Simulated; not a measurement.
# Li: energies, forces and stress near the listed structure

How do energy, forces, pressure and gap of Li change under random distortions, further strains and shifts, swapped elements, distortions that keep the symmetry? Each case is one self-consistent run.

Computed with an electronic-structure code (DFT PBE, scalar-relativistic, plane waves, PAW, unless a step's input says otherwise).

## (1) The system as given

Symmetry: P6_3/mmc, No. 194, hexagonal system. The conventional cell has a = 3.034 Å, b = 3.034 Å, c = 10.216 Å, α = 90.00°, β = 90.00°, γ = 120.00°. Li (site symmetry -3m) has 12 Li at 3.03 to 3.10 Å as nearest neighbours. Li (site symmetry -6m2) has 12 Li at 3.03 to 3.10 Å as nearest neighbours.

Structure file:

```xyz
4
Lattice="3.0344 0.0000 0.0000 -1.5172 2.6279 0.0000 0.0000 0.0000 10.2162" Properties=species:S:1:pos:R:3 pbc="T T T"
Li    0.0000    0.0000    0.0000
Li    0.0000    1.7519    2.5541
Li    0.0000    0.0000    5.1081
Li    1.5172    0.8760    7.6622
```

The structure comes from the Materials Project (structure only).

## (2) Substitution of an element, cell strained: Li → K, first probe

What differs from the listed cell: K takes all sites of Li, and lengths are scaled by 1.352 as a first guess of the size; strain xx, yy, zz, yz, xz, xy = +2.0, +2.0, +2.0, +0.0, +0.0, +0.0 %.

input.yaml reads:

```yaml
crystal:
  lattice:
    - [4.1812575822, 0.0, 0.0]
    - [-2.0906287911, 3.621075286, 0.0]
    - [0.0, 0.0, 14.0775103563]
  atoms:
    - { symbol: K, position: [0.0, 0.0, 0.0] }
    - { symbol: K, position: [0.33333333, 0.66666667, 0.25] }
    - { symbol: K, position: [0.0, 0.0, 0.5] }
    - { symbol: K, position: [0.66666667, 0.33333333, 0.75] }
basis:
  ecutwfc: 420
kpoints:
  mp_grid: { grid: [6, 6, 2] }
hamiltonian:
  xc: pbe
scf:
  occupations: { method: gaussian, width: 0.1 }
output:
  forces: true
  stress: true
  eigenvalues: true
```

Log, cut to the lines that bear on the results:

```text
[...]
SCF converged after 6 iterations
Free energy (F): -6150.698579 eV
[...]
E sigma→0 (E₀):  -6150.693785 eV
Entropy (-TS):   -0.009588 eV (-2.397 meV/atom)
Fermi energy:    3.328419 eV
[...]
--- Forces (eV/Å), atoms counted from 1 ---
  atom   1  K      0.00000000     0.00000000    -0.00000000
  atom   2  K      0.00000000    -0.00000000     0.00000000
  atom   3  K      0.00000000     0.00000000     0.00000000
  atom   4  K      0.00000000     0.00000000     0.00000000
[...]
--- Stress (GPa, compression-positive) ---
        2.453249       0.000000       0.000000
       -0.000000       2.453249       0.000000
        0.000000       0.000000       1.642128
  P = ⅓ Tr σ = 2.1829 GPa (21.829 kbar)
--- Band table (eV; the first three rows and the last of 14) ---
  k-point 0: bands = ["-28.6860", "-28.6787", "-28.6787", "-28.6714", "-12.2819", "-12.1901", "-12.1899", "-12.1106", "-12.1106", "-12.0997", "-12.0997", "-12.0997", "-12.0997", "-12.0951", "-12.0888", "-12.0888", "0.6854", "1.5717", "1.5717", "3.5377", "3.9392", "6.1180"]
[...]
```

Wall time 2.6 s (1 thread of an x86-64 CPU, shared host); peak memory 0.45 GiB.

## (3) One element swapped, cell strained: Li → K

input.yaml, as its differences from that of step 2:

```diff
@@ -13,3 +13,3 @@
 kpoints:
-  mp_grid: { grid: [6, 6, 2] }
+  mp_grid: { grid: [12, 12, 4] }
 hamiltonian:
```

Log, cut to the lines that bear on the results:

```text
Warning: RAYON_NUM_THREADS=1 ignored (pool sized by the plan → 1); use --threads N
[...]
Pseudopotentials: kind: paw
Pseudopotential: K, paw, valence charge 9, recommended cutoff 420 eV (normal), K.paw
Functional definition: PBE
[...]
Crystal: 4 atoms, lattice volume = 213.143 Å³
Basis set: ecut = 420 eV, 4145 PW (Γ), exchange–correlation on 60×60×192 points (8 copies of the dense FFT grid, shifted against one another)
Bands: 22, of which v1, the nominal top of the filled ones, is band 18 counted from 1 (17 counted from 0)
Symmetry: 24 space group operations
Space group: P63/mmc (ITA 194), of the structure as read, at distance tolerance 6.0e-5 Å
k-points: 57 of 576
[...]
SCF iter   1: F=—  HF=-6150.715187 eV  |F-HF|=—  |Δ(HF+E_count)|=         —  Δρ=6.09e-4  dr2=1.45e-3  ethr=1.77e-3  ⟨swp⟩=6.1  Hψ=6323  notcnv=0
[...]
SCF iter   7: F=-6150.713311 eV  HF=-6150.713311 eV  |F-HF|=3.11e-10  |Δ(HF+E_count)|=   2.88e-8  Δρ=1.30e-6  dr2=7.93e-9  ethr=2.78e-10  ⟨swp⟩=5.5  Hψ=4676  notcnv=0
[...]
SCF converged after 7 iterations
Free energy (F): -6150.713311 eV
[...]
E sigma→0 (E₀):  -6150.707157 eV
Entropy (-TS):   -0.012308 eV (-3.077 meV/atom)
Fermi energy:    3.340711 eV
[...]
--- Forces (eV/Å), atoms counted from 1 ---
  atom   1  K     -0.00000000    -0.00000000    -0.00000000
  atom   2  K      0.00000000    -0.00000000     0.00000000
  atom   3  K     -0.00000000    -0.00000000     0.00000000
  atom   4  K     -0.00000000     0.00000000     0.00000000
[...]
--- Stress (GPa, compression-positive) ---
        2.284857       0.000000       0.000000
        0.000000       2.284857       0.000000
        0.000000       0.000000       1.914100
  P = ⅓ Tr σ = 2.1613 GPa (21.613 kbar)
--- Band table (eV; the first three rows and the last of 57) ---
  k-point 0: bands = ["-28.6860", "-28.6787", "-28.6786", "-28.6713", "-12.2808", "-12.1889", "-12.1889", "-12.1111", "-12.1111", "-12.1004", "-12.1004", "-12.1001", "-12.1001", "-12.0939", "-12.0893", "-12.0893", "0.6857", "1.5719", "1.5721", "3.5384", "3.9392", "6.1188"]
[...]
```

Run time: 9.4 s. Hardware: 1 thread of an x86-64 CPU, shared host; peak memory 0.56 GiB.

## (4) Substitution of an element, cell strained: Li → Cs, first probe

What differs from the listed cell: Cs takes all sites of Li, and lengths are scaled by 1.544 as a first guess of the size; strain xx, yy, zz, yz, xz, xy = -2.3, -2.3, -0.8, +0.0, +0.0, +0.0 %.

input.yaml reads:

```yaml
crystal:
  lattice:
    - [4.5764527012, 0.0, 0.0]
    - [-2.2882263506, 3.9633242985, 0.0]
    - [0.0, 0.0, 15.6446272877]
  atoms:
    - { symbol: Cs, position: [0.0, 0.0, 0.0] }
    - { symbol: Cs, position: [0.33333333, 0.66666667, 0.25] }
    - { symbol: Cs, position: [0.0, 0.0, 0.5] }
    - { symbol: Cs, position: [0.66666667, 0.33333333, 0.75] }
basis:
  ecutwfc: 420
kpoints:
  mp_grid: { grid: [6, 6, 2] }
hamiltonian:
  xc: pbe
scf:
  occupations: { method: gaussian, width: 0.1 }
output:
  forces: true
  stress: true
  eigenvalues: true
```

Log, cut to the lines that bear on the results:

```text
Warning: RAYON_NUM_THREADS=1 ignored (pool sized by the plan → 1); use --threads N
[...]
[... 1 set-up line as earlier in the session ...]
Pseudopotential: Cs, paw, valence charge 9, recommended cutoff 420 eV (normal), Cs.paw
[... 1 set-up line as earlier in the session ...]
[...]
Crystal: 4 atoms, lattice volume = 283.762 Å³
Basis set: ecut = 420 eV, 5555 PW (Γ), exchange–correlation on 64×64×216 points (8 copies of the dense FFT grid, shifted against one another)
Bands: 22, of which v1, the nominal top of the filled ones, is band 18 counted from 1 (17 counted from 0)
[... 1 set-up line as earlier in the session ...]
Space group: P63/mmc (ITA 194), of the structure as read, at distance tolerance 6.6e-5 Å
k-points: 14 of 72
[...]
SCF iter   1: F=—  HF=-22682.159911 eV  |F-HF|=—  |Δ(HF+E_count)|=         —  Δρ=1.02e-3  dr2=3.73e-3  ethr=1.77e-3  ⟨swp⟩=6.8  Hψ=1514  notcnv=0
[...]
SCF iter   6: F=-22682.159022 eV  HF=-22682.159022 eV  |F-HF|=1.24e-8  |Δ(HF+E_count)|=   2.83e-7  Δρ=2.73e-6  dr2=4.57e-8  ethr=2.78e-10  ⟨swp⟩=9.1  Hψ=1554  notcnv=0
[...]
SCF converged after 6 iterations
Free energy (F): -22682.159022 eV
[...]
E sigma→0 (E₀):  -22682.137719 eV
Entropy (-TS):   -0.042605 eV (-10.651 meV/atom)
Fermi energy:    4.895801 eV
[...]
--- Forces (eV/Å), atoms counted from 1 ---
  atom   1  Cs    -0.00000000     0.00000000     0.00000000
  atom   2  Cs    -0.00000000     0.00000000     0.00000000
  atom   3  Cs     0.00000000    -0.00000000     0.00000000
  atom   4  Cs    -0.00000000    -0.00000000     0.00000000
[...]
--- Stress (GPa, compression-positive) ---
        2.133703       0.000000       0.000000
        0.000000       2.133703       0.000000
        0.000000       0.000000       1.846229
  P = ⅓ Tr σ = 2.0379 GPa (20.379 kbar)
--- Band table (eV; the first three rows and the last of 14) ---
  k-point 0: bands = ["-18.8584", "-18.8363", "-18.8362", "-18.8138", "-6.0014", "-5.7325", "-5.7319", "-5.4573", "-5.4573", "-5.4329", "-5.4274", "-5.4274", "-5.4269", "-5.4269", "-5.3966", "-5.3966", "2.7674", "3.6793", "3.6805", "4.5945", "6.2720", "6.4774"]
[...]
```

Run time: 4.7 s. Hardware: 1 thread of an x86-64 CPU, shared host; peak memory 0.51 GiB.

## (5) Substitution of an element, cell strained: Li → Cs

input.yaml, as its differences from that of step 4:

```diff
@@ -13,3 +13,3 @@
 kpoints:
-  mp_grid: { grid: [6, 6, 2] }
+  mp_grid: { grid: [12, 12, 4] }
 hamiltonian:
@@ -22 +22,2 @@
   eigenvalues: true
+  populations: true
```

Log, cut to the lines that bear on the results:

```text
Warning: RAYON_NUM_THREADS=1 ignored (pool sized by the plan → 1); use --threads N
[...]
[... 3 set-up lines as earlier in the session ...]
[...]
Crystal: 4 atoms, lattice volume = 283.762 Å³
Basis set: ecut = 420 eV, 5555 PW (Γ), exchange–correlation on 64×64×216 points (8 copies of the dense FFT grid, shifted against one another)
Bands: 22, of which v1, the nominal top of the filled ones, is band 18 counted from 1 (17 counted from 0)
[... 2 set-up lines as earlier in the session ...]
k-points: 57 of 576
[...]
SCF iter   1: F=—  HF=-22682.186891 eV  |F-HF|=—  |Δ(HF+E_count)|=         —  Δρ=1.03e-3  dr2=3.73e-3  ethr=1.77e-3  ⟨swp⟩=6.7  Hψ=6181  notcnv=0
[...]
SCF iter   6: F=-22682.186267 eV  HF=-22682.186267 eV  |F-HF|=5.78e-9  |Δ(HF+E_count)|=   3.38e-7  Δρ=3.11e-6  dr2=8.31e-8  ethr=2.78e-10  ⟨swp⟩=9.3  Hψ=6426  notcnv=0
[...]
SCF converged after 6 iterations
Free energy (F): -22682.186267 eV
[...]
E sigma→0 (E₀):  -22682.170925 eV
Entropy (-TS):   -0.030684 eV (-7.671 meV/atom)
Fermi energy:    4.872146 eV
[...]
--- Forces (eV/Å), atoms counted from 1 ---
  atom   1  Cs     0.00000000    -0.00000000     0.00000000
  atom   2  Cs    -0.00000000     0.00000000     0.00000000
  atom   3  Cs     0.00000000    -0.00000000     0.00000000
  atom   4  Cs     0.00000000    -0.00000000     0.00000000
[...]
--- Stress (GPa, compression-positive) ---
        2.161983      -0.000000       0.000000
        0.000000       2.161983       0.000000
        0.000000       0.000000       1.819190
  P = ⅓ Tr σ = 2.0477 GPa (20.477 kbar)
--- Band table (eV; the first three rows and the last of 57) ---
[... band rows left out ...]
[...]
--- Löwdin populations: 4 sites ---
  site symbol       q [e]
     0     Cs      8.8909
     1     Cs      8.8788
     2     Cs      8.8909
     3     Cs      8.8788
  spilling = 0.012793 (of n_electrons = 36.000000)
```

It took 20 s on 1 thread of an x86-64 CPU, shared host; peak memory 0.65 GiB.

By site:

```csv
atom,Löwdin electrons
Cs1,8.89
Cs2,8.88
Cs3,8.89
Cs4,8.88
```

The Löwdin counts miss 0.46 of the 36 electrons, which the atomic orbitals do not span, so they are no charges.

## (6) A change within the space group

The change: strain xx, yy, zz, yz, xz, xy = -6.0, -6.0, +3.0, +0.0, +0.0, +0.0 %.

input.yaml reads:

```yaml
crystal:
  lattice:
    - [2.8511998129, 0.0, 0.0]
    - [-1.4255999065, 2.4692114693, 0.0]
    - [0.0, 0.0, 10.5189139033]
  atoms:
    - { symbol: Li, position: [0.0, 0.0, 0.0] }
    - { symbol: Li, position: [0.33333333, 0.66666667, 0.25] }
    - { symbol: Li, position: [0.0, 0.0, 0.5] }
    - { symbol: Li, position: [0.66666667, 0.33333333, 0.75] }
basis:
  ecutwfc: 420
kpoints:
  mp_grid: { grid: [15, 15, 4] }
hamiltonian:
  xc: pbe
scf:
  occupations: { method: gaussian, width: 0.1 }
output:
  forces: true
  stress: true
  eigenvalues: true
```

Log, cut to the lines that bear on the results:

```text
Warning: RAYON_NUM_THREADS=1 ignored (pool sized by the plan → 1); use --threads N
[...]
[... 1 set-up line as earlier in the session ...]
Pseudopotential: Li, paw, valence charge 3, recommended cutoff 420 eV (normal), Li.paw
[... 1 set-up line as earlier in the session ...]
[...]
Crystal: 4 atoms, lattice volume = 74.055 Å³
Basis set: ecut = 420 eV, 1463 PW (Γ), exchange–correlation on 40×40×144 points (8 copies of the dense FFT grid, shifted against one another)
Bands: 10, of which v1, the nominal top of the filled ones, is band 6 counted from 1 (5 counted from 0)
[... 1 set-up line as earlier in the session ...]
Space group: P63/mmc (ITA 194), of the structure as read, at distance tolerance 4.2e-5 Å
k-points: 81 of 900
[...]
SCF iter   1: F=—  HF=-818.663920 eV  |F-HF|=—  |Δ(HF+E_count)|=         —  Δρ=3.79e-4  dr2=1.23e-4  ethr=1.77e-3  ⟨swp⟩=4.1  Hψ=4477  notcnv=0
[...]
SCF iter   6: F=-818.663708 eV  HF=-818.663708 eV  |F-HF|=3.75e-9  |Δ(HF+E_count)|=   2.29e-8  Δρ=1.23e-6  dr2=5.57e-9  ethr=7.69e-10  ⟨swp⟩=2.4  Hψ=2655  notcnv=0
[...]
SCF converged after 6 iterations
Free energy (F): -818.663708 eV
[...]
E sigma→0 (E₀):  -818.660012 eV
Entropy (-TS):   -0.007391 eV (-1.848 meV/atom)
Fermi energy:    1.378206 eV
[...]
--- Forces (eV/Å), atoms counted from 1 ---
  atom   1  Li     0.00000000     0.00000000     0.00000000
  atom   2  Li    -0.00000000     0.00000000     0.00000000
  atom   3  Li     0.00000000     0.00000000     0.00000000
  atom   4  Li     0.00000000    -0.00000000     0.00000000
[...]
--- Stress (GPa, compression-positive) ---
        2.871557      -0.000000       0.000000
       -0.000000       2.871557       0.000000
        0.000000       0.000000      -1.413733
  P = ⅓ Tr σ = 1.4431 GPa (14.431 kbar)
--- Band table (eV; the first three rows and the last of 81) ---
  k-point 0: bands = ["-45.0791", "-45.0715", "-45.0710", "-45.0633", "-2.3598", "-1.3893", "-1.3892", "0.6490", "3.5783", "7.9598"]
[...]
```

Run time: 2.2 s. Hardware: 1 thread of an x86-64 CPU, shared host; peak memory 0.39 GiB.

[end of part 1 of 2]
